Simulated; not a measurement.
# AlGe (quartet): inputs that go wrong at distance Ge1–Al2 = 2.467 Å

3 inputs are run for AlGe (quartet) as typed; the log has to tell whether the result can be used and what must change.

Computed with an electronic-structure code, Gaussian basis. Level: the settings change from run to run.

15 further runs of the same task are left out: 13 that didn't finish, 2 set aside as unsound or not needed.

### Step 1. The system

The geometry derives from a PBE0/def2-TZVP stationary point (not a proven minimum). One bond is set to the value named and the two fragments are kept rigid. No spin-orbit coupling is included. 

2 atoms, charge 0, spin multiplicity 4.

Atoms are counted from 1 here; the program's logs count them from 0.

Bond lengths: Ge1–Al2 2.467 Å.

### Step 2. Input 1

File in.yaml:

```yaml
crystal:
  periodic: [false, false, false]
  atoms:
    - {symbol: Ge, position_ang: [0.000000, 0.000000, 0.000000]}
    - {symbol: Al, position_ang: [0.000000, 0.000000, 2.466944]}
basis:
  gaussian: {orbitals: cc-pVDZ}
magnetization: {spin_polarized: true, initial_magnetization: 3}
hamiltonian: {xc: {name: PBE0}}
correlation: {method: ccsdt_q, electrons: outside_noble_gas}
nroots: 3
```

The run is started by

```console
dft run in.yaml --threads 1 --pin off --events-out ev --progress --plain --max-ram 2393MiB
```

Log:

```text
Error: YAML parse error: error: line 11 column 1: unknown field `nroots`, expected one of crystal, accuracy, basis, kpoints, hamiltonian, magnetization, projection, total_charge, correlation, batch, efield, external_charges, scf, relax, neb, saddle, md, ramp, phonons, dielectric, real_time, elastic, magnetic_configurations, gw, evaluate, workflow, output, checkpoint, execution
  --> <input>:11:1
   |
 9 | hamiltonian: {xc: {name: PBE0}}
10 | correlation: {method: ccsdt_q, electrons: outside_noble_gas}
11 | nroots: 3
   | ^ unknown field `nroots`, expected one of crystal, accuracy, basis, kpoints, hamiltonian, magnetization, projection, total_charge, correlation, batch, efield, external_charges, scf, relax, neb, saddle, md, ramp, phonons, dielectric, real_time, elastic, magnetic_configurations, gw, evaluate, workflow, output, checkpoint, execution
```

It took 0.03 s on 1 thread of Arm Neoverse V1, shared host.

What is wrong: The run was refused. The input holds a key that the program doesn't read here. To mend it, remove it or spell it as the reference does.

### Step 3. Input 2

File in.yaml:

```yaml
crystal:
  periodic: [false, false, false]
  atoms:
    - {symbol: Ge, position_ang: [0.000000, 0.000000, 0.000000]}
    - {symbol: Al, position_ang: [0.000000, 0.000000, 2.466944]}
basis:
  gaussian: {orbitals: cc-pVDZ}
magnetization: {spin_polarized: false, initial_magnetization: 4}
correlation: {method: bccd_t, electrons: outside_noble_gas}
accuracy: high
```

Launched as before.

Log:

```text
Error: a molecule whose nuclei and cores have a total charge of 45 cannot have a net charge of 0 together with 4 unpaired electrons
```

It took 0.03 s on 1 thread of Arm Neoverse V1, shared host.

What is wrong: The run was refused. The number of unpaired electrons doesn't fit the electron count. Fix: make charge and initial_magnetization agree.

### Step 4. Input 3

File in.yaml:

```yaml
crystal:
  periodic: [false, false, false]
  atoms:
    - {symbol: Ge, position_ang: [0.000000, 0.000000, 0.000000]}
    - {symbol: Al, position_ang: [0.000000, 0.000000, 2.466944]}
basis:
  gaussian: {orbitals: STO-3G}
magnetization: {spin_polarized: false, initial_magnetization: 3}
correlation: {method: sc_nevpt2, electrons: outside_noble_gas, active_space: {window: {electrons: 2, orbitals: 200}}}
```

The command is unchanged.

Log:

```text
Functional definition: HF
  name "HF"
  cite "Fock, Z. Phys. 61, 126 (1930) doi:10.1007/BF01340294"
  parent pbe
  exchange = exact_x
  correlation = 0
264 factors; integrals over basis functions are off by at most 8.9e-6 eV
mean field evaluation 1: about -62330.1854 eV, gradient 9.3e0 eV
mean field evaluation 2: about -62330.1887 eV, gradient 9.3e0 eV
mean field evaluation 4: about -62331.3304 eV, gradient 1.4e0 eV
mean field evaluation 8: about -62331.4560 eV, gradient 8.1e-4 eV
mean field -62331.45596908 eV, -2290.6387570852 hartree, gradient 9.7e-7 eV, S^2 3.750000; 0 other end points of the search recorded, 0 dependent functions left out
reference -62331.45596908 eV, -2290.6387570852 hartree; 24, 21 occupied and 3, 6 virtual orbitals, 264 factors
Error: 2 electrons in 200 orbitals form no window around the highest filled level of the reference
```

Run time: 0.15 s. Hardware: 1 thread of Arm Neoverse V1, shared host.

Diagnosis: The run stopped with an error. The active window can't be built from these electrons and orbitals. Cure: choose counts that fit the spin, the electrons and the basis.

### Step 5. How the runs ended

```
input                    level                ended                                                               cause    time
    1         CCSDT(Q)/cc-pVDZ              refused            the input holds a key that the program doesn't read here  0.03 s
    2  BCCD(T) on ROHF/cc-pVDZ              refused     the number of unpaired electrons doesn't fit the electron count  0.03 s
    3     NEVPT2(2,200)/STO-3G  stopped by an error  the active window can't be built from these electrons and orbitals  0.15 s
```

2 refused, 1 stopped by an error.
